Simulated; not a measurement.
# NH₃Br (doublet): one geometry, many settings at distance N1–H4 along a hydrogen transfer = 1.277 Å

Aim: run NH₃Br (doublet) at one geometry under a spread of methods and options, and see what each costs and gives.

Method: the settings change from run to run; program: unnamed code, Gaussian basis.

5 further runs of the same task are left out: 2 for a mislabelled method, 2 that didn't finish, 1 set aside as unsound or not needed.

## Step 1: What is computed

The geometry derives from fragments relaxed apart (PBE0/def2-TZVP) and kept rigid, so it is no stationary point. A hydrogen atom is moved between rigid fragments. No spin-orbit coupling is included. The filled d shell of Br may be among the frozen orbitals whatever the setting's name suggests; the logs give the count.

5 atoms, charge 0, spin multiplicity 2.

Atoms are counted from 1 here; the program's logs count them from 0.

Bond lengths: N1–H2 1.012 Å, N1–H3 1.012 Å, N1–H4 1.277 Å, H4–Br5 1.574 Å. Angles: H2–N1–H3 107.1°, H2–N1–H4 107.1°, H3–N1–H4 107.1°, N1–H4–Br5 180.0°.

As a file:

```xyz
5
charge 0, multiplicity 2
N    -2.3572   -0.0059   -0.0092
H    -2.6545    0.9620   -0.0092
H    -2.6545   -0.4082    0.8711
H    -1.0802   -0.0059   -0.0092
Br    0.4938   -0.0059   -0.0092
```

## Step 2: CASSCF(9,5)/6-31G

Input file in.yaml:

```yaml
crystal:
  periodic: [false, false, false]
  atoms:
    - {symbol: N, position_ang: [-2.357201, -0.005881, -0.009153]}
    - {symbol: H, position_ang: [-2.654481, 0.961952, -0.009152]}
    - {symbol: H, position_ang: [-2.654480, -0.408181, 0.871107]}
    - {symbol: H, position_ang: [-1.080201, -0.005881, -0.009153]}
    - {symbol: Br, position_ang: [0.493799, -0.005880, -0.009153]}
basis:
  gaussian: {orbitals: 6-31G}
magnetization: {spin_polarized: false, initial_magnetization: 1}
correlation: {active_space: {window: {electrons: 9, orbitals: 5}}}
output: {forces: true}
```

Command:

```sh
$ dft run in.yaml --threads 1 --pin off --events-out ev --progress --plain --max-ram 2393MiB
```

Output:

```text
Functional definition: HF
  name "HF"
  cite "Fock, Z. Phys. 61, 126 (1930) doi:10.1007/BF01340294"
  parent pbe
  exchange = exact_x
  correlation = 0
487 factors; integrals over basis functions are off by at most 6.1e-4 eV
mean field evaluation 1: about -71514.4824 eV, gradient 1.6e1 eV
mean field evaluation 2: about -71514.4833 eV, gradient 1.6e1 eV
mean field evaluation 4: about -71515.3572 eV, gradient 2.6e0 eV
mean field evaluation 8: about -71515.5020 eV, gradient 4.6e-1 eV
mean field evaluation 16: about -71515.5175 eV, gradient 2.7e-6 eV
mean field evaluation 32: about -71513.8781 eV, gradient 3.5e-5 eV
mean field evaluation 64: about -71514.8433 eV, gradient 4.3e0 eV
mean field evaluation 96: about -71515.2912 eV, gradient 1.3e0 eV
mean field -71515.51748952 eV, -2628.1467927811 hartree, gradient 2.7e-6 eV, S^2 0.750000; 9 other end points of the search recorded, 0 dependent functions left out
reference -71515.51748952 eV, -2628.1467927811 hartree; 23, 22 occupied and 21, 22 virtual orbitals, 487 factors
state -71515.51748952 eV, -2628.1467927811 hartree
the calculation of the forces begins
Total energy: -71515.51748952 eV, -2628.1467927811 hartree
Atom 0 at    -2.357201    -0.005881    -0.009153 Å, force    -0.621500     1.017071     1.583084 eV/Å
Atom 1 at    -2.654481     0.961952    -0.009152 Å, force    -0.378190    -0.063264    -0.557453 eV/Å
Atom 2 at    -2.654480    -0.408181     0.871107 Å, force    -0.378190    -0.480715    -0.289257 eV/Å
Atom 3 at    -1.080201    -0.005881    -0.009153 Å, force     0.313037    -0.618292    -0.962379 eV/Å
Atom 4 at     0.493799    -0.005880    -0.009153 Å, force     1.064844     0.145201     0.226006 eV/Å
Dipole moment:    -1.235531     0.212679     0.331038 e Å
```

Run time: 3.6 s. Hardware: 1 thread of Arm Neoverse V2, shared host.

From the report: 5 determinants; active occupations 2.00, 2.00, 2.00, 2.00, 1.00. With so small a space the active step adds no correlation: the energy is the mean field's.

## Step 3: CASCI(5,3)/STO-3G

Changes to in.yaml since step 2:

```diff
@@ -9,5 +9,5 @@
 basis:
-  gaussian: {orbitals: 6-31G}
+  gaussian: {orbitals: STO-3G}
 magnetization: {spin_polarized: false, initial_magnetization: 1}
-correlation: {active_space: {window: {electrons: 9, orbitals: 5}}}
-output: {forces: true}
+correlation: {active_space: {window: {electrons: 5, orbitals: 3}, fixed_orbitals: true}}
+scf: {lower_state_search: full}
```

Same command.

Output:

```text
Functional definition: HF
  name "HF"
  cite "Fock, Z. Phys. 61, 126 (1930) doi:10.1007/BF01340294"
  parent pbe
  exchange = exact_x
  correlation = 0
279 factors; integrals over basis functions are off by at most 3.9e-5 eV
mean field evaluation 1: about -70750.0350 eV, gradient 9.1e0 eV
mean field evaluation 2: about -70750.0790 eV, gradient 9.2e0 eV
mean field evaluation 4: about -70750.7316 eV, gradient 1.9e0 eV
mean field evaluation 8: about -70750.7603 eV, gradient 1.1e-3 eV
mean field evaluation 16: about -70750.2845 eV, gradient 2.4e0 eV
mean field evaluation 32: about -70749.3078 eV, gradient 7.9e-1 eV
mean field evaluation 64: about -70674.9305 eV, gradient 2.3e1 eV
mean field evaluation 96: about -70748.3829 eV, gradient 1.8e1 eV
mean field evaluation 128: about -70750.5197 eV, gradient 2.1e0 eV
mean field -70750.76029934 eV, -2600.0424844128 hartree, gradient 7.1e-6 eV, S^2 0.750000; 13 other end points of the search recorded, 0 dependent functions left out
reference -70750.76029934 eV, -2600.0424844128 hartree; 23, 22 occupied and 3, 4 virtual orbitals, 279 factors
state -70750.76029934 eV, -2600.0424844128 hartree
Total energy: -70750.76029934 eV, -2600.0424844128 hartree
```

Run time: 0.67 s. Hardware: 1 thread of Arm Neoverse V2, shared host.

From the report: 2 determinants; active occupations 2.00, 2.00, 1.00. With so small a space the active step adds no correlation: the energy is the mean field's.

## Step 4: CCSD on ROHF/STO-3G

Changes to in.yaml since step 3:

```diff
@@ -11,3 +11,4 @@
 magnetization: {spin_polarized: false, initial_magnetization: 1}
-correlation: {active_space: {window: {electrons: 5, orbitals: 3}, fixed_orbitals: true}}
-scf: {lower_state_search: full}
+correlation: {method: ccsd, electrons: all}
+accuracy: high
+output: {forces: true}
```

Same command.

Output:

```text
Functional definition: HF
  name "HF"
  cite "Fock, Z. Phys. 61, 126 (1930) doi:10.1007/BF01340294"
  parent pbe
  exchange = exact_x
  correlation = 0
340 factors; integrals over basis functions are off by at most 1.7e-8 eV
mean field evaluation 1: about -70750.0194 eV, gradient 9.1e0 eV
mean field evaluation 2: about -70750.0810 eV, gradient 9.2e0 eV
mean field evaluation 4: about -70750.7322 eV, gradient 1.9e0 eV
mean field evaluation 8: about -70750.7604 eV, gradient 1.1e-3 eV
mean field evaluation 16: about -70750.6602 eV, gradient 1.8e0 eV
mean field evaluation 32: about -70745.6565 eV, gradient 2.9e1 eV
mean field evaluation 64: about -70749.2206 eV, gradient 2.4e0 eV
mean field evaluation 96: about -70747.9291 eV, gradient 9.4e0 eV
mean field evaluation 128: about -70749.2380 eV, gradient 8.0e-9 eV
mean field evaluation 160: about -70743.3279 eV, gradient 5.5e0 eV
mean field -70750.76040362 eV, -2600.0424882453 hartree, gradient 5.4e-8 eV, S^2 0.750000; 8 other end points of the search recorded, 0 dependent functions left out
mean field evaluation 192: about -70750.7664 eV, gradient 2.3e0 eV
determinant -70750.76040362 eV, -2600.0424882453 hartree, with singles and doubles -70753.00245646 eV, -2600.1248821673 hartree
determinant -70749.25434492 eV, -2599.9871416087 hartree, with singles and doubles -70751.23662693 eV, -2600.0599891292 hartree
determinant -70749.23799257 eV, -2599.9865406709 hartree, with singles and doubles -70751.21308836 eV, -2600.0591241026 hartree
reference -70750.76040362 eV, -2600.0424882453 hartree; 23, 22 occupied and 3, 4 virtual orbitals, 340 factors
second order -1.50005602 eV of doubles, -0.07142785 eV of singles
cycle   1  -2.24213641 eV  change   -8.4e-5 eV  update   3.3e-3
cycle   2  -2.24199753 eV  change    1.4e-4 eV  update   2.5e-3
cycle   3  -2.24167141 eV  change    3.3e-4 eV  update   1.2e-3
cycle   4  -2.24171818 eV  change   -4.7e-5 eV  update   8.3e-4
cycle   5  -2.24311865 eV  change   -1.4e-3 eV  update   4.5e-4
cycle   6  -2.24383744 eV  change   -7.2e-4 eV  update   1.4e-4
cycle   7  -2.24402856 eV  change   -1.9e-4 eV  update   5.9e-5
cycle   8  -2.24400393 eV  change    2.5e-5 eV  update   3.7e-5
cycle   9  -2.24395652 eV  change    4.7e-5 eV  update   2.4e-5
cycle  10  -2.24395144 eV  change    5.1e-6 eV  update   1.4e-5
cycle  11  -2.24395748 eV  change   -6.0e-6 eV  update   7.1e-6
cycle  12  -2.24395594 eV  change    1.5e-6 eV  update   2.1e-6
cycle  13  -2.24395537 eV  change    5.7e-7 eV  update   8.1e-7
cycle  14  -2.24395527 eV  change    1.0e-7 eV  update   4.0e-7
cycle  15  -2.24395548 eV  change   -2.1e-7 eV  update   2.2e-7
cycle  16  -2.24395552 eV  change   -4.0e-8 eV  update   1.2e-7
cycle  17  -2.24395550 eV  change    2.3e-8 eV  update   3.1e-8
cycle  18  -2.24395535 eV  change    1.5e-7 eV  update   1.6e-7
cycle  19  -2.24395517 eV  change    1.8e-7 eV  update   1.0e-7
cycle  20  -2.24395506 eV  change    1.1e-7 eV  update   4.6e-8
cycle  21  -2.24395501 eV  change    5.0e-8 eV  update   1.2e-8
cycle  22  -2.24395501 eV  change    4.5e-9 eV  update   3.1e-9
cycle  23  -2.24395500 eV  change    1.9e-9 eV  update   1.0e-9
the calculation of the forces begins
Total energy: -70753.00435863 eV, -2600.1249520707 hartree
Atom 0 at    -2.357201    -0.005881    -0.009153 Å, force     1.416319    -2.318403    -3.608621 eV/Å
Atom 1 at    -2.654481     0.961952    -0.009152 Å, force    -0.872906     3.101700     0.558979 eV/Å
Atom 2 at    -2.654480    -0.408181     0.871107 Å, force    -0.872904    -0.780887     3.053395 eV/Å
Atom 3 at    -1.080201    -0.005881    -0.009153 Å, force    -0.654315    -0.129063    -0.200887 eV/Å
Atom 4 at     0.493799    -0.005880    -0.009153 Å, force     0.983807     0.126653     0.197136 eV/Å
Dipole moment:    -0.565841     0.184813     0.287665 e Å
```

Wall time 5.5 s (1 thread of Arm Neoverse V2, shared host).

From the report: correlation -2.2440 eV; T1 0.023; largest double amplitude 0.09.

## Step 5: CASSCF(5,5)/cc-pVDZ

Changes to in.yaml since step 4:

```diff
@@ -9,6 +9,5 @@
 basis:
-  gaussian: {orbitals: STO-3G}
+  gaussian: {orbitals: cc-pVDZ}
 magnetization: {spin_polarized: false, initial_magnetization: 1}
-correlation: {method: ccsd, electrons: all}
-accuracy: high
-output: {forces: true}
+correlation: {active_space: {window: {electrons: 5, orbitals: 5}}}
+scf: {lower_state_search: off}
```

Launched as before.

Output:

```text
Functional definition: HF
  name "HF"
  cite "Fock, Z. Phys. 61, 126 (1930) doi:10.1007/BF01340294"
  parent pbe
  exchange = exact_x
  correlation = 0
these checks for a lower state are left out or cut short: stability, starts, cluster_reference, orbital_swaps, neighbouring_geometries, increment
583 factors; integrals over basis functions are off by at most 1.2e-3 eV
mean field evaluation 1: about -71524.4182 eV, gradient 1.7e1 eV
mean field evaluation 2: about -71524.4189 eV, gradient 1.7e1 eV
mean field evaluation 4: about -71525.3735 eV, gradient 2.5e0 eV
mean field evaluation 8: about -71525.5076 eV, gradient 3.6e-1 eV
mean field evaluation 16: about -71525.5175 eV, gradient 1.6e-6 eV
mean field -71525.51750061 eV, -2628.5142864103 hartree, gradient 1.6e-6 eV, S^2 0.750000; 0 other end points of the search recorded, 0 dependent functions left out
reference -71525.51750061 eV, -2628.5142864103 hartree; 23, 22 occupied and 33, 34 virtual orbitals, 583 factors
state -71526.71391917 eV, -2628.5582539814 hartree
Total energy: -71526.71391917 eV, -2628.5582539814 hartree
Checks for a lower state left out: stability, starts, cluster_reference, orbital_swaps, neighbouring_geometries, increment
```

Wall time 1.3 s (1 thread of Arm Neoverse V2, shared host).

From the report: 100 determinants; active occupations 1.98, 1.98, 1.00, 0.02, 0.02.

## Step 6: CCSDT on ROHF/STO-3G

Changes to in.yaml since step 5:

```diff
@@ -9,5 +9,5 @@
 basis:
-  gaussian: {orbitals: cc-pVDZ}
+  gaussian: {orbitals: STO-3G}
 magnetization: {spin_polarized: false, initial_magnetization: 1}
-correlation: {active_space: {window: {electrons: 5, orbitals: 5}}}
-scf: {lower_state_search: off}
+correlation: {method: ccsdt, electrons: outside_noble_gas}
+output: {forces: true}
```

The command is unchanged.

Output:

```text
Functional definition: HF
  name "HF"
  cite "Fock, Z. Phys. 61, 126 (1930) doi:10.1007/BF01340294"
  parent pbe
  exchange = exact_x
  correlation = 0
326 factors; integrals over basis functions are off by at most 5.1e-8 eV
mean field evaluation 1: about -70750.0346 eV, gradient 9.1e0 eV
mean field evaluation 2: about -70750.0792 eV, gradient 9.2e0 eV
mean field evaluation 4: about -70750.7317 eV, gradient 1.9e0 eV
mean field evaluation 8: about -70750.7604 eV, gradient 1.1e-3 eV
mean field evaluation 16: about -70750.7035 eV, gradient 1.4e-1 eV
mean field evaluation 32: about -70749.2380 eV, gradient 6.1e-2 eV
mean field evaluation 64: about -70749.2381 eV, gradient 5.9e-1 eV
mean field evaluation 96: about -70749.2394 eV, gradient 1.1e-1 eV
mean field evaluation 128: about -70750.7443 eV, gradient 7.2e-1 eV
mean field evaluation 160: about -70742.5055 eV, gradient 2.5e-1 eV
mean field -70750.76040349 eV, -2600.0424882403 hartree, gradient 7.1e-6 eV, S^2 0.750000; 8 other end points of the search recorded, 0 dependent functions left out
mean field evaluation 192: about -70750.9347 eV, gradient 5.6e-1 eV
determinant -70750.76040349 eV, -2600.0424882403 hartree, with singles and doubles -70752.99701248 eV, -2600.1246821048 hartree
determinant -70749.25434478 eV, -2599.9871416036 hartree, with singles and doubles -70751.23118494 eV, -2600.0597891396 hartree
determinant -70749.23799243 eV, -2599.9865406659 hartree, with singles and doubles -70751.20764682 eV, -2600.0589241297 hartree
15 core orbitals not correlated: weight in the atoms' cores, before any rotation towards them, 0.999 or more for the frozen orbitals, at most 0.000 for the correlated occupied ones
reference -70750.76040349 eV, -2600.0424882403 hartree; 8, 7 occupied and 3, 4 virtual orbitals, 326 factors
second order -1.49374359 eV of doubles, -0.07126699 eV of singles
cycle   1  -1.93095131 eV  change   -3.6e-1 eV  update   6.2e-2
cycle   2  -2.19215626 eV  change   -2.6e-1 eV  update   3.5e-2
cycle   3  -2.22992749 eV  change   -3.8e-2 eV  update   2.0e-2
cycle   4  -2.24389930 eV  change   -1.4e-2 eV  update   1.4e-2
cycle   5  -2.25912037 eV  change   -1.5e-2 eV  update   8.1e-3
cycle   6  -2.25815266 eV  change    9.7e-4 eV  update   3.8e-3
cycle   7  -2.26042294 eV  change   -2.3e-3 eV  update   1.7e-3
cycle   8  -2.26164566 eV  change   -1.2e-3 eV  update   8.0e-4
cycle   9  -2.26141400 eV  change    2.3e-4 eV  update   4.7e-4
cycle  10  -2.26122918 eV  change    1.8e-4 eV  update   3.3e-4
cycle  11  -2.26124419 eV  change   -1.5e-5 eV  update   2.3e-4
cycle  12  -2.26122584 eV  change    1.8e-5 eV  update   1.5e-4
cycle  13  -2.26133105 eV  change   -1.1e-4 eV  update   7.5e-5
cycle  14  -2.26133645 eV  change   -5.4e-6 eV  update   3.0e-5
cycle  15  -2.26131566 eV  change    2.1e-5 eV  update   1.1e-5
cycle  16  -2.26130701 eV  change    8.6e-6 eV  update   5.0e-6
cycle  17  -2.26130603 eV  change    9.8e-7 eV  update   1.9e-6
cycle  18  -2.26130734 eV  change   -1.3e-6 eV  update   1.2e-6
cycle  19  -2.26130865 eV  change   -1.3e-6 eV  update   6.8e-7
the calculation of the forces begins
Total energy: -70753.02171213 eV, -2600.1255898003 hartree
Atom 0 at    -2.357201    -0.005881    -0.009153 Å, force     1.432858    -2.311704    -3.598195 eV/Å
Atom 1 at    -2.654481     0.961952    -0.009152 Å, force    -0.877570     3.112533     0.548476 eV/Å
Atom 2 at    -2.654480    -0.408181     0.871107 Å, force    -0.877568    -0.794942     3.058881 eV/Å
Atom 3 at    -1.080201    -0.005881    -0.009153 Å, force    -0.718896    -0.133075    -0.207132 eV/Å
Atom 4 at     0.493799    -0.005880    -0.009153 Å, force     1.041176     0.127189     0.197970 eV/Å
Dipole moment:    -0.567030     0.184528     0.287220 e Å
```

Wall time 1.6 s (1 thread of Arm Neoverse V2, shared host).

From the report: correlation -2.2613 eV; T1 0.042; largest double amplitude 0.09.

## Step 7: CCSD on UHF/cc-pVDZ

Changes to in.yaml since step 6:

```diff
@@ -9,5 +9,5 @@
 basis:
-  gaussian: {orbitals: STO-3G}
-magnetization: {spin_polarized: false, initial_magnetization: 1}
-correlation: {method: ccsdt, electrons: outside_noble_gas}
-output: {forces: true}
+  gaussian: {orbitals: cc-pVDZ}
+magnetization: {spin_polarized: true, initial_magnetization: 1}
+correlation: {method: ccsd, electrons: valence}
+scf: {lower_state_search: light}
```

The command is unchanged.

Output:

```text
Functional definition: HF
  name "HF"
  cite "Fock, Z. Phys. 61, 126 (1930) doi:10.1007/BF01340294"
  parent pbe
  exchange = exact_x
  correlation = 0
583 factors; integrals over basis functions are off by at most 1.2e-3 eV
mean field evaluation 1: about -71524.4443 eV, gradient 1.4e1 eV
mean field evaluation 2: about -71524.4451 eV, gradient 1.4e1 eV
mean field evaluation 4: about -71525.6142 eV, gradient 2.1e0 eV
mean field evaluation 8: about -71525.6956 eV, gradient 2.7e-1 eV
mean field evaluation 16: about -71525.6133 eV, gradient 2.1e0 eV
mean field evaluation 32: about -71525.7066 eV, gradient 1.4e-4 eV
mean field evaluation 64: about -71525.7049 eV, gradient 3.0e-1 eV
mean field evaluation 96: about -71525.7066 eV, gradient 4.4e-6 eV
mean field evaluation 128: about -71522.8235 eV, gradient 6.5e0 eV
mean field evaluation 160: about -71523.7994 eV, gradient 2.2e0 eV
mean field evaluation 192: about -71523.8690 eV, gradient 2.5e-6 eV
mean field evaluation 224: about -71523.9217 eV, gradient 2.0e-1 eV
mean field evaluation 256: about -71517.7243 eV, gradient 8.1e-4 eV
mean field -71525.70657178 eV, -2628.5212346479 hartree, gradient 4.4e-6 eV, S^2 0.778317; 11 other end points of the search recorded, 0 dependent functions left out
determinant -71525.70657178 eV, -2628.5212346479 hartree, with singles and doubles -71534.71249754 eV, -2628.8521963149 hartree
determinant -71523.91916684 eV, -2628.4555487278 hartree, with singles and doubles -71533.10944856 eV, -2628.7932853514 hartree
determinant -71523.88110166 eV, -2628.4541498582 hartree, with singles and doubles -71533.03821317 eV, -2628.7906674994 hartree
determinant -71523.86901833 eV, -2628.4537058039 hartree, with singles and doubles -71533.02328466 eV, -2628.7901188865 hartree
10 core orbitals not correlated: weight in the atoms' cores, before any rotation towards them, 1.000 or more for the frozen orbitals, at most 0.000 for the correlated occupied ones
reference -71525.70657178 eV, -2628.5212346479 hartree; 13, 12 occupied and 33, 34 virtual orbitals, 583 factors
second order -8.18691854 eV of doubles, -0.00000000 eV of singles
cycle   1  -9.00740390 eV  change   -1.5e-3 eV  update   4.7e-3
cycle   2  -9.01244631 eV  change   -5.0e-3 eV  update   4.0e-3
cycle   3  -9.01217590 eV  change    2.7e-4 eV  update   2.4e-3
cycle   4  -9.01281990 eV  change   -6.4e-4 eV  update   1.2e-3
cycle   5  -9.01415625 eV  change   -1.3e-3 eV  update   6.1e-4
cycle   6  -9.01522517 eV  change   -1.1e-3 eV  update   4.2e-4
cycle   7  -9.01503456 eV  change    1.9e-4 eV  update   3.1e-4
cycle   8  -9.01493978 eV  change    9.5e-5 eV  update   1.1e-4
cycle   9  -9.01493716 eV  change    2.6e-6 eV  update   6.5e-5
cycle  10  -9.01492836 eV  change    8.8e-6 eV  update   2.3e-5
cycle  11  -9.01491073 eV  change    1.8e-5 eV  update   1.0e-5
Total energy: -71534.72148252 eV, -2628.8525265067 hartree
```

Wall time 10 s (1 thread of Arm Neoverse V2, shared host).

From the report: ⟨S²⟩ of the determinant 0.778 (pure doublet: 0.75); correlation -9.0149 eV; T1 0.022; largest double amplitude 0.06.

(Continued in part 2 of 2.)
